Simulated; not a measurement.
# W2O5: a trial structure relaxed, part 3 of 3

Where does W2O5 go from the start given, structure listed in a database for this formula (Pba2, No. 32)?

DFT PBE, scalar-relativistic, plane waves, PAW. Earlier steps stand in the parts before.

## Step 4: Full relaxation

Input file input.yaml:

```yaml
crystal:
  lattice:
    - [5.6253827932, 0.0, 0.0]
    - [0.0, 11.860956937, 0.0]
    - [0.0, 0.0, 3.6333860672]
  atoms:
    - { symbol: W, position: [0.1541573945, 0.3585963391, 0.5] }
    - { symbol: W, position: [0.8458426055, 0.6414036609, 0.5] }
    - { symbol: W, position: [0.6541573945, 0.1414036609, 0.5] }
    - { symbol: W, position: [0.3458426055, 0.8585963391, 0.5] }
    - { symbol: O, position: [0.2470533298, 0.3806872371, 0.0] }
    - { symbol: O, position: [0.7529466702, 0.6193127629, 0.0] }
    - { symbol: O, position: [0.7470533298, 0.1193127629, 0.0] }
    - { symbol: O, position: [0.2529466702, 0.8806872371, 0.0] }
    - { symbol: O, position: [0.4018051417, 0.2338749139, 0.5] }
    - { symbol: O, position: [0.5981948583, 0.7661250861, 0.5] }
    - { symbol: O, position: [0.9018051417, 0.2661250861, 0.5] }
    - { symbol: O, position: [0.0981948583, 0.7338749139, 0.5] }
    - { symbol: O, position: [0.0, 0.5, 0.5] }
    - { symbol: O, position: [0.5, 0.0, 0.5] }
basis:
  ecutwfc: 420
kpoints:
  mp_grid: { grid: [8, 4, 10] }
hamiltonian:
  xc: pbe
scf:
  occupations: { method: gaussian, width: 0.1 }
output:
  forces: true
  stress: true
  eigenvalues: true
relax:
  adjacent_minimum: "off"
  f_tol: 0.01
  max_steps: 80
  cell: { stress_tol: 0.05 }
```

The run is started by

```bash
$ dft run input.yaml --threads 1 --pin off --max-ram 2560MiB --backend cpu --events-out ev --progress --plain --runs-dir out
```

Standard output:

```text
Warning: RAYON_NUM_THREADS=1 ignored (pool sized by the plan → 1); use --threads N
Engine: dft, aarch64-unknown-linux-gnu
Pseudopotentials: kind: paw
Pseudopotential: W, paw, valence charge 14, recommended cutoff 420 eV (normal), W.paw
Pseudopotential: O, paw, valence charge 6, recommended cutoff 420 eV (normal), O.paw
Functional definition: PBE
  parameter kappa = 0.804
  parameter beta = 0.06672455060314922
  exchange = pbe_x(kappa = kappa, mu = beta*pi^2/3)
  correlation = pbe_c(beta = beta)
Crystal: 14 atoms, lattice volume = 242.428 Å³
Basis set: ecut = 420 eV, 4733 PW (Γ), exchange–correlation on 80×160×50 points (8 copies of the dense FFT grid, shifted against one another)
Bands: 72, of which v1, the nominal top of the filled ones, is band 58 counted from 1 (57 counted from 0)
Symmetry: 8 space group operations
Space group: Pbam (ITA 55), of the structure as read, at distance tolerance 6.2e-5 Å
k-points: 90 of 320
Non-local potential: W, projectors of the file, l = 0: 3, l = 1: 2, l = 2: 2, l = 3: 1
Non-local potential: O, projectors of the file, l = 0: 2, l = 1: 2, l = 2: 1
PAW form: soft (Blöchl's): semilocal exchange-correlation on the pseudo side does not see the compensation charge
PAW one-centre angular grid: W, 590 points (default); XC on 64 Gauss nodes
PAW one-centre angular grid: O, 110 points (default); XC on 64 Gauss nodes
Initial density: superposition of atomic densities (neutral atoms: chi_scale 0, normalization atom), corrected by the library's trained network
Initial wavefunctions: pseudopotential atomic-orbital guess
Functional: x = pbe(κ = 0.804, μ = 0.2195149727645171), c = pbe(β = 0.06672455060314922)
SCF iter   1: F=—  HF=-47215.889140 eV  |F-HF|=—  |Δ(HF+E_count)|=         —  Δρ=7.03e-3  dr2=7.27e-2  ethr=1.77e-3  ⟨swp⟩=5.8  Hψ=24931  notcnv=0
preconditioner: auto → LDOS  [metal: Δε(μ)=0.018 eV  Ē_g=10.937 eV  σ=0.100 eV  W_gap=0.10  n_scr=66 (ndim 8)  ℏωp=21.9 eV  f_vac=0.278  D(μ)=3.45/eV (n_scr^D=16)  β→1.0]
SCF iter   2: F=—  HF=-47215.903140 eV  |F-HF|=—  |Δ(HF+E_count)|=   1.40e-2  Δρ=3.24e-3  dr2=1.95e-2  ethr=6.27e-5  ⟨swp⟩=2.0  Hψ=11438  notcnv=0  defer=494
SCF iter   3: F=—  HF=-47215.902023 eV  |F-HF|=—  |Δ(HF+E_count)|=   1.12e-3  Δρ=2.65e-3  dr2=1.46e-2  ethr=1.68e-5  ⟨swp⟩=2.0  Hψ=9551  notcnv=0  defer=494
SCF iter   4: F=—  HF=-47215.899320 eV  |F-HF|=—  |Δ(HF+E_count)|=   2.70e-3  Δρ=8.30e-4  dr2=1.44e-3  ethr=1.26e-5  ⟨swp⟩=2.0  Hψ=8325  notcnv=0  defer=494
SCF iter   5: F=—  HF=-47215.898935 eV  |F-HF|=—  |Δ(HF+E_count)|=   3.85e-4  Δρ=2.19e-4  dr2=1.03e-4  ethr=1.24e-6  ⟨swp⟩=2.1  Hψ=8970  notcnv=0  defer=494
SCF iter   6: F=—  HF=-47215.898916 eV  |F-HF|=—  |Δ(HF+E_count)|=   1.91e-5  Δρ=3.75e-5  dr2=2.42e-6  ethr=8.84e-8  ⟨swp⟩=2.0  Hψ=9345  notcnv=0  defer=494
SCF iter   7: F=—  HF=-47215.898549 eV  |F-HF|=—  |Δ(HF+E_count)|=   3.67e-4  Δρ=7.65e-6  dr2=1.23e-7  ethr=2.09e-9  ⟨swp⟩=2.0  Hψ=9887  notcnv=0  defer=423
SCF iter   8: F=-47215.898549 eV  HF=-47215.898549 eV  |F-HF|=4.83e-9  |Δ(HF+E_count)|=   4.21e-8  Δρ=1.60e-6  dr2=3.87e-9  ethr=8.62e-11  ⟨swp⟩=10.2  Hψ=26270  notcnv=0
SCF 1 converged in 8 iterations: F = -47215.898549 eV  dr2 = 3.87e-9
relax step   1: F+E_penalty+E_count = -47215.89854878 eV  Δ(F+E_penalty+E_count) = +0.000e0 eV  max|allowed force component| = 1.290e-2 eV/Å  Δτ_max = 0.0000 Å  P = +0.062 GPa  Ω = 242.428 Å³  (8 SCF iters, dr2 threshold 1.00e-7 eV, accepted)
Crystal: 14 atoms, lattice volume = 242.573 Å³
Initial density: handed on by an earlier stage of this run
Initial wavefunctions: those handed on with the density
iter 1 solved again at ethr=4.61e-7 eV; its pass at ethr=3.10e-3 eV (dr2=5.35e-4 eV) is discarded
SCF iter   1: F=—  HF=-47215.899093 eV  |F-HF|=—  |Δ(HF+E_count)|=         —  Δρ=6.94e-4  dr2=5.40e-4  ethr=4.61e-7  ⟨swp⟩=2.9  Hψ=29593  notcnv=0
preconditioner: auto → LDOS  [metal: Δε(μ)=0.019 eV  Ē_g=10.953 eV  σ=0.100 eV  W_gap=0.11  n_scr=66 (ndim 8)  ℏωp=21.9 eV  f_vac=0.283  D(μ)=3.48/eV (n_scr^D=16)  β→1.0]
SCF iter   2: F=—  HF=-47215.899074 eV  |F-HF|=—  |Δ(HF+E_count)|=   1.88e-5  Δρ=2.64e-4  dr2=1.61e-4  ethr=4.61e-7  ⟨swp⟩=2.0  Hψ=10066  notcnv=0
SCF iter   3: F=—  HF=-47215.899043 eV  |F-HF|=—  |Δ(HF+E_count)|=   3.06e-5  Δρ=1.75e-4  dr2=6.83e-5  ethr=1.39e-7  ⟨swp⟩=2.0  Hψ=9981  notcnv=0
SCF iter   4: F=—  HF=-47215.899078 eV  |F-HF|=—  |Δ(HF+E_count)|=   3.45e-5  Δρ=2.72e-5  dr2=1.77e-6  ethr=5.89e-8  ⟨swp⟩=2.0  Hψ=9430  notcnv=0
SCF iter   5: F=—  HF=-47215.898667 eV  |F-HF|=—  |Δ(HF+E_count)|=   4.11e-4  Δρ=6.89e-6  dr2=8.17e-8  ethr=1.53e-9  ⟨swp⟩=2.0  Hψ=9350  notcnv=0
SCF iter   6: F=-47215.898667 eV  HF=-47215.898667 eV  |F-HF|=2.95e-9  |Δ(HF+E_count)|=   2.33e-8  Δρ=1.74e-6  dr2=5.86e-9  ethr=5.80e-11  ⟨swp⟩=4.3  Hψ=21204  notcnv=0
SCF 2 converged in 6 iterations: F = -47215.898667 eV  dr2 = 5.86e-9
relax step   2: F+E_penalty+E_count = -47215.89866701 eV  Δ(F+E_penalty+E_count) = -1.182e-4 eV  max|allowed force component| = 8.556e-3 eV/Å  Δτ_max = 0.0059 Å  P = -0.003 GPa  Ω = 242.573 Å³  energy of the carried Pulay correction = -4.497e-4 eV  (6 SCF iters, dr2 threshold 6.73e-8 eV, accepted)
Crystal: 14 atoms, lattice volume = 242.866 Å³
Basis set: ecut = 420 eV, 4729 PW (Γ), exchange–correlation on 80×160×50 points (8 copies of the dense FFT grid, shifted against one another)
iter 1 solved again at ethr=3.42e-6 eV; its pass at ethr=3.10e-3 eV (dr2=3.97e-3 eV) is discarded
SCF iter   1: F=—  HF=-47215.899243 eV  |F-HF|=—  |Δ(HF+E_count)|=         —  Δρ=1.86e-3  dr2=4.17e-3  ethr=3.42e-6  ⟨swp⟩=2.4  Hψ=28801  notcnv=0
preconditioner: auto → LDOS  [metal: Δε(μ)=0.020 eV  Ē_g=10.955 eV  σ=0.100 eV  W_gap=0.11  n_scr=66 (ndim 8)  ℏωp=21.8 eV  f_vac=0.284  D(μ)=3.46/eV (n_scr^D=16)  β→1.0]
SCF iter   2: F=—  HF=-47215.898988 eV  |F-HF|=—  |Δ(HF+E_count)|=   2.55e-4  Δρ=7.06e-4  dr2=1.25e-3  ethr=3.42e-6  ⟨swp⟩=2.0  Hψ=10835  notcnv=0
SCF iter   3: F=—  HF=-47215.898693 eV  |F-HF|=—  |Δ(HF+E_count)|=   2.95e-4  Δρ=4.22e-4  dr2=4.10e-4  ethr=1.08e-6  ⟨swp⟩=2.0  Hψ=10288  notcnv=0
SCF iter   4: F=—  HF=-47215.898611 eV  |F-HF|=—  |Δ(HF+E_count)|=   8.20e-5  Δρ=6.86e-5  dr2=1.06e-5  ethr=3.54e-7  ⟨swp⟩=2.0  Hψ=9653  notcnv=0
SCF iter   5: F=—  HF=-47215.898717 eV  |F-HF|=—  |Δ(HF+E_count)|=   1.06e-4  Δρ=1.65e-5  dr2=4.24e-7  ethr=9.14e-9  ⟨swp⟩=2.2  Hψ=9908  notcnv=0
SCF iter   6: F=—  HF=-47215.898297 eV  |F-HF|=—  |Δ(HF+E_count)|=   4.20e-4  Δρ=5.73e-6  dr2=5.96e-8  ethr=3.66e-10  ⟨swp⟩=2.1  Hψ=9794  notcnv=0
SCF iter   7: F=—  HF=-47215.898297 eV  |F-HF|=—  |Δ(HF+E_count)|=   4.76e-8  Δρ=2.09e-6  dr2=8.36e-9  ethr=5.14e-11  ⟨swp⟩=2.0  Hψ=9837  notcnv=0
SCF iter   8: F=-47215.898297 eV  HF=-47215.898297 eV  |F-HF|=3.27e-10  |Δ(HF+E_count)|=   1.41e-9  Δρ=4.33e-7  dr2=1.97e-10  ethr=6.78e-12  ⟨swp⟩=4.3  Hψ=20830  notcnv=0
SCF 3 converged in 8 iterations: F = -47215.898297 eV  dr2 = 1.97e-10
relax step   3: F+E_penalty+E_count = -47215.89829706 eV  Δ(F+E_penalty+E_count) = +3.700e-4 eV  max|allowed force component| = 1.448e-2 eV/Å  Δτ_max = 0.0178 Å  P = -0.024 GPa  Ω = 242.866 Å³  energy of the carried Pulay correction = -1.360e-3 eV  (8 SCF iters, dr2 threshold 7.87e-9 eV, accepted)
[... 11 lines left out ...]
relax step   4: F+E_penalty+E_count = -47215.89746947 eV  Δ(F+E_penalty+E_count) = +8.276e-4 eV  max|allowed force component| = 2.377e-2 eV/Å  Δτ_max = 0.0171 Å  P = -0.004 GPa  Ω = 243.197 Å³  energy of the carried Pulay correction = -2.389e-3 eV  (7 SCF iters, dr2 threshold 1.31e-8 eV, accepted)
[... 9 lines left out ...]
relax step   5: F+E_penalty+E_count = -47215.89698538 eV  Δ(F+E_penalty+E_count) = +4.841e-4 eV  max|allowed force component| = 6.317e-2 eV/Å  Δτ_max = 0.0040 Å  P = -0.014 GPa  Ω = 243.293 Å³  energy of the carried Pulay correction = -2.684e-3 eV  (5 SCF iters, dr2 threshold 3.53e-8 eV, rejected (line search))
[... 12 lines left out ...]
relax step   6: F+E_penalty+E_count = -47215.89751823 eV  Δ(F+E_penalty+E_count) = -4.876e-5 eV  max|allowed force component| = 2.660e-3 eV/Å  Δτ_max = 0.0019 Å  P = +0.002 GPa  Ω = 243.208 Å³  energy of the carried Pulay correction = -2.422e-3 eV  (8 SCF iters, accepted)
Initial wavefunctions: pseudopotential atomic-orbital guess (no wavefunctions were taken with the density)
iter 1 solved again at ethr=2.09e-8 eV; its pass at ethr=3.10e-3 eV (dr2=2.43e-5 eV) is discarded
SCF iter   1: F=—  HF=-47215.899939 eV  |F-HF|=—  |Δ(HF+E_count)|=         —  Δρ=7.11e-5  dr2=8.36e-7  ethr=2.09e-8  ⟨swp⟩=4.1  Hψ=46484  notcnv=0
SCF iter   2: F=—  HF=-47215.900253 eV  |F-HF|=—  |Δ(HF+E_count)|=   3.14e-4  Δρ=1.64e-5  dr2=4.43e-7  ethr=7.21e-10  ⟨swp⟩=2.0  Hψ=11025  notcnv=0
SCF iter   3: F=—  HF=-47215.900252 eV  |F-HF|=—  |Δ(HF+E_count)|=   4.30e-7  Δρ=1.03e-5  dr2=2.07e-7  ethr=3.82e-10  ⟨swp⟩=2.0  Hψ=10103  notcnv=0
SCF iter   4: F=—  HF=-47215.900253 eV  |F-HF|=—  |Δ(HF+E_count)|=   3.21e-7  Δρ=3.54e-6  dr2=2.16e-8  ethr=1.78e-10  ⟨swp⟩=2.0  Hψ=9003  notcnv=0
SCF iter   5: F=—  HF=-47215.900253 eV  |F-HF|=—  |Δ(HF+E_count)|=   1.46e-8  Δρ=7.57e-7  dr2=9.98e-10  ethr=1.86e-11  ⟨swp⟩=2.0  Hψ=9017  notcnv=0
SCF iter   6: F=-47215.900253 eV  HF=-47215.900253 eV  |F-HF|=1.46e-11  |Δ(HF+E_count)|=   2.57e-9  Δρ=1.28e-7  dr2=2.77e-11  ethr=1.00e-12  ⟨swp⟩=4.6  Hψ=27536  notcnv=0
SCF 7 converged in 6 iterations: F = -47215.900253 eV  dr2 = 2.77e-11
relax step   7: F+E_penalty+E_count = -47215.90025252 eV  Δ(F+E_penalty+E_count) = -2.734e-3 eV  max|allowed force component| = 2.739e-3 eV/Å  Δτ_max = 0.0000 Å  P = +0.021 GPa  Ω = 243.208 Å³  stress off target by 4.55e-2 GPa  SCF on the basis re-selected at this cell (its energy is not comparable with the rows above)  (6 SCF iters)
basis re-selected at this cell: Δ(F+E_penalty+E_count) = -2.734e-3 eV, ΔP = +0.019 GPa vs the last step (what re-selecting the basis moved, of the pressure what is left beyond the Pulay correction that the steps carried, after the strain that the cell walked since its last selection, with what the two solves' SCF thresholds leave and, on support functions, any second-order correction that the steps lacked; it is no measure of the basis error at this ecutwfc). This SCF's stress stands 4.55e-2 GPa from its target on what of the cell is left free (relax.cell.stress_tol is 5.00e-2 GPa) and its largest allowed force component is 2.74e-3 eV/Å (relax.f_tol is 1.00e-2 eV/Å): within both
SCF converged after 6 iterations
Free energy (F): -47215.900253 eV
Harris-Foulkes:  -47215.900253 eV  (|F-HF|=1.46e-11)
Internal energy: -47215.882925 eV  (E = F + TS)
E sigma→0 (E₀):  -47215.891589 eV
Entropy (-TS):   -0.017328 eV (-1.238 meV/atom)
Fermi energy:    7.334067 eV
--- Per-component energies (eV) ---
  E_band       = -1519.878410
  E_kinetic    = 3534.026666
  E_local      = -11947.094440  (includes V_loc(G=0)·N_el)
  E_nonlocal   = 480.074848
  E_hartree    = 4572.924726
  E_xc         = -1791.718185
  E_vxc        = -1877.221541  (∫ρ·V_xc dr)
  E_paw        = -35830.042838  (= ΣΔE_a)
  E_vpaw       = -855.537682  (= ΣTr[D̂ρ^β])
  E_aug_tail   = 0.024458  (compensation charges beyond the density's cutoff)
  E_ewald      = -6234.078159
  E_smearing   = -0.017328  (= −TS)
  E_closure    = 0.000000  (closes the sum)
  Σ components = -47215.900253   (vs F -47215.900253, Δ=0.00e0)
--- Forces (eV/Å), atoms counted from 1 ---
  atom   1  W      0.00273897     0.00069847    -0.00000000
  atom   2  W     -0.00273897    -0.00069847     0.00000000
  atom   3  W      0.00273897    -0.00069847    -0.00000000
  atom   4  W     -0.00273897     0.00069847     0.00000000
  atom   5  O     -0.00179463    -0.00100111     0.00000000
  atom   6  O      0.00179463     0.00100111    -0.00000000
  atom   7  O     -0.00179463     0.00100111     0.00000000
  atom   8  O      0.00179463    -0.00100111    -0.00000000
  atom   9  O     -0.00064820    -0.00235951     0.00000000
  atom  10  O      0.00064820     0.00235951    -0.00000000
  atom  11  O     -0.00064820     0.00235951    -0.00000000
  atom  12  O      0.00064820    -0.00235951     0.00000000
  atom  13  O     -0.00000000    -0.00000000     0.00000000
  atom  14  O     -0.00000000     0.00000000     0.00000000
  max |Σ_I F_I| component: 1.30e-18 eV/Å
--- Stress (GPa, compression-positive) ---
        0.007860      -0.000000      -0.000000
       -0.000000       0.045480      -0.000000
       -0.000000      -0.000000       0.009091
  P = ⅓ Tr σ = 0.0208 GPa (0.208 kbar)
--- Band table (eV; the first three rows and the last of 90) ---
  k-point 0: bands = ["-69.1157", "-69.1155", "-69.1153", "-69.1152", "-33.6957", "-33.6953", "-33.6882", "-33.6865", "-33.4146", "-33.4124", "-33.4107", "-33.4084", "-33.2974", "-33.2964", "-33.2529", "-33.2514", "-13.6917", "-13.5011", "-13.3316", "-13.2293", "-12.9506", "-12.8835", "-12.7998", "-12.7648", "-12.4391", "-12.3586", "-1.7664", "-1.5528", "-0.8535", "-0.6882", "-0.4055", "-0.1401", "-0.1352", "0.2481", "0.2578", "0.2616", "0.3229", "0.6325", "1.2666", "1.3888", "1.4040", "1.5129", "1.5641", "1.6063", "1.6790", "1.7969", "2.2757", "2.6070", "2.7409", "2.7670", "2.8200", "2.8605", "2.8900", "3.2073", "3.2136", "3.5559", "6.2390", "6.4594", "6.6349", "7.7433", "7.8256", "8.3964", "8.4227", "8.8085", "9.2130", "9.9852", "10.0448", "10.0858", "10.2441", "10.2611", "10.3693", "10.5885"]
  k-point 1: bands = ["-69.1155", "-69.1154", "-69.1152", "-69.1151", "-33.6951", "-33.6947", "-33.6876", "-33.6859", "-33.4263", "-33.4241", "-33.4224", "-33.4201", "-33.2968", "-33.2958", "-33.2523", "-33.2509", "-13.6320", "-13.4262", "-13.2476", "-13.1324", "-12.9357", "-12.8427", "-12.7959", "-12.7386", "-12.4333", "-12.3542", "-1.7625", "-1.5463", "-0.8487", "-0.6959", "-0.4341", "-0.3460", "-0.3310", "-0.0891", "-0.0632", "0.2787", "0.3706", "0.6858", "1.1131", "1.2793", "1.4620", "1.5311", "1.5413", "1.6486", "1.7830", "1.8852", "2.1820", "2.5504", "2.7672", "2.7954", "2.9135", "2.9904", "3.0306", "3.1537", "3.2484", "3.5169", "6.4507", "6.4971", "6.7942", "7.7482", "7.8422", "8.3989", "8.4727", "8.9362", "9.2378", "9.5277", "9.5577", "9.5676", "9.8314", "10.2440", "10.3566", "10.7037"]
  k-point 2: bands = ["-69.1152", "-69.1151", "-69.1149", "-69.1147", "-33.6934", "-33.6931", "-33.6861", "-33.6844", "-33.4570", "-33.4546", "-33.4529", "-33.4505", "-33.2952", "-33.2943", "-33.2508", "-33.2494", "-13.4973", "-13.2500", "-13.0732", "-12.8712", "-12.8455", "-12.7853", "-12.7068", "-12.6424", "-12.4161", "-12.3424", "-1.7528", "-1.5287", "-0.8503", "-0.8403", "-0.8004", "-0.5748", "-0.5536", "-0.5528", "-0.3183", "0.3115", "0.3645", "0.5224", "0.7019", "0.7304", "1.1063", "1.5234", "1.6237", "1.7549", "2.0985", "2.1821", "2.2335", "2.2536", "2.6368", "2.8334", "2.9185", "2.9957", "3.0648", "3.3995", "3.4992", "3.5315", "6.4021", "7.0918", "7.0989", "7.7290", "7.9058", "8.1613", "8.5678", "8.8011", "8.8658", "8.9508", "9.2219", "9.3301", "9.4519", "10.1415", "10.3283", "10.8168"]
  k-point 89: bands = ["-69.1141", "-69.1141", "-69.1140", "-69.1140", "-33.6851", "-33.6851", "-33.6845", "-33.6845", "-33.5342", "-33.5342", "-33.5317", "-33.5317", "-33.2906", "-33.2906", "-33.2461", "-33.2461", "-13.1369", "-13.1369", "-12.8744", "-12.8744", "-12.3598", "-12.3598", "-12.1345", "-12.1345", "-12.1304", "-12.1304", "-1.6597", "-1.6597", "-1.2440", "-1.2440", "-1.1946", "-1.1946", "-0.5559", "-0.5559", "-0.5163", "-0.5163", "0.0680", "0.0680", "0.4705", "0.4705", "1.0067", "1.0067", "1.0336", "1.0336", "1.3928", "1.3928", "1.5916", "1.5916", "2.8070", "2.8070", "2.8193", "2.8193", "3.1373", "3.1373", "4.0273", "4.0273", "7.7267", "7.7267", "8.1530", "8.1530", "8.2625", "8.2625", "8.3018", "8.3018", "8.8235", "8.8235", "9.0776", "9.0776", "9.6183", "9.6183", "9.8649", "9.8649"]
--- Relaxed structure (6 steps of the walk, 5 accepted, 1 SCFs on fresh bases) ---
  F+E_penalty+E_count = -47215.90025252 eV   max|allowed force component| = 2.739e-3 eV/Å   (the final SCF, on the basis selected at the relaxed cell)
  cell:  # Å, volume = 243.2081 Å³
    - [5.606921286253993, 2.823480630132316e-34, 4.550147630867078e-33]
    - [5.953227255385174e-34, 11.928545906415883, 2.6560552370180007e-33]
    - [2.9389009803350727e-33, 8.13633684293242e-34, 3.636353088311195]
  atoms:
    - { symbol: W, position: [0.14966679404677383, 0.3581779065885914, 0.5] }
    - { symbol: W, position: [0.850333205953226, 0.6418220934114086, 0.5] }
    - { symbol: W, position: [0.6496667940467739, 0.1418220934114086, 0.5] }
    - { symbol: W, position: [0.3503332059532262, 0.8581779065885914, 0.5] }
    - { symbol: O, position: [0.2427882630497489, 0.3795260209112722, -1.6203654026507362e-34] }
    - { symbol: O, position: [0.7572117369502511, 0.6204739790887279, 3.050830369284353e-34] }
    - { symbol: O, position: [0.7427882630497488, 0.12047397908872781, -3.3762049481298837e-34] }
    - { symbol: O, position: [0.2572117369502511, 0.8795260209112721, -3.7802610160416985e-35] }
    - { symbol: O, position: [0.39483899269613787, 0.23280242631523954, 0.5] }
    - { symbol: O, position: [0.605161007303862, 0.7671975736847605, 0.5] }
    - { symbol: O, position: [0.8948389926961378, 0.2671975736847605, 0.5] }
    - { symbol: O, position: [0.10516100730386214, 0.7328024263152395, 0.5] }
    - { symbol: O, position: [-2.2990405334085223e-19, 0.5, 0.5] }
    - { symbol: O, position: [0.5, -3.264619066224385e-22, 0.5] }
```

Run time: 13 min. Hardware: 1 thread of Arm Neoverse V1, shared host; peak memory 1.2 GiB.

Relaxation path:

```csv
step,energy from step 1 (eV/cell),largest force component (eV/Å),pressure (GPa),volume (Å³)
1,0.0000,0.0129,0.06,242.43
2,-0.0001,0.0086,0.00,242.57
3,0.0003,0.0145,-0.02,242.87
4,0.0011,0.0238,0.00,243.20
5,0.0016,0.0632,-0.01,243.29
6,0.0010,0.0027,0.00,243.21
7,-0.0017,0.0027,0.02,243.21
```

Step 1 is the start. Step 7 repeats the geometry before it on a plane-wave basis chosen anew for that cell, so its energy need not be comparable with the rows above. Step 5 was tried and not accepted.

|  | before | after | change |
| --- | --- | --- | --- |
| a (Å) | 5.625 | 5.607 | -0.3 % |
| b (Å) | 11.861 | 11.929 | +0.6 % |
| c (Å) | 3.633 | 3.636 | +0.1 % |
| volume (Å³/atom) | 17.32 | 17.37 | +0.3 % |
| shortest distance (Å) | 1.794 | 1.794 | 0.0 % |
| space group (0.01 Å) | Pbam | Pbam | same |

The run keeps the 8 symmetry operations of the start, so it could not have lowered the symmetry.

## Step 5: Results

The summary covers parts 1 to 3. Changes of volume or cell count from the first structure of part 1.

Formation energies count from the elements, computed with the same settings in runs not shown here.

| quantity | value |
| --- | --- |
| cell | a = 5.607 Å, b = 11.929 Å, c = 3.636 Å, α = 90.00°, β = 90.00°, γ = 90.00° |
| space group | Pbam (No. 55) |
| volume | 17.37 Å³/atom |
| gap on the mesh | none (metal) |
| formation energy from the elements | -1.922 eV/atom |

The structure ended in another space group than at the start: Pba2 to Pbam. With -1.92 eV/atom it lies under the elements, which doesn't yet make it stable against other compounds of them. Spin-orbit coupling is left out for W. Spin polarisation is off in the runs that give these values; a magnetic solution could lie lower.
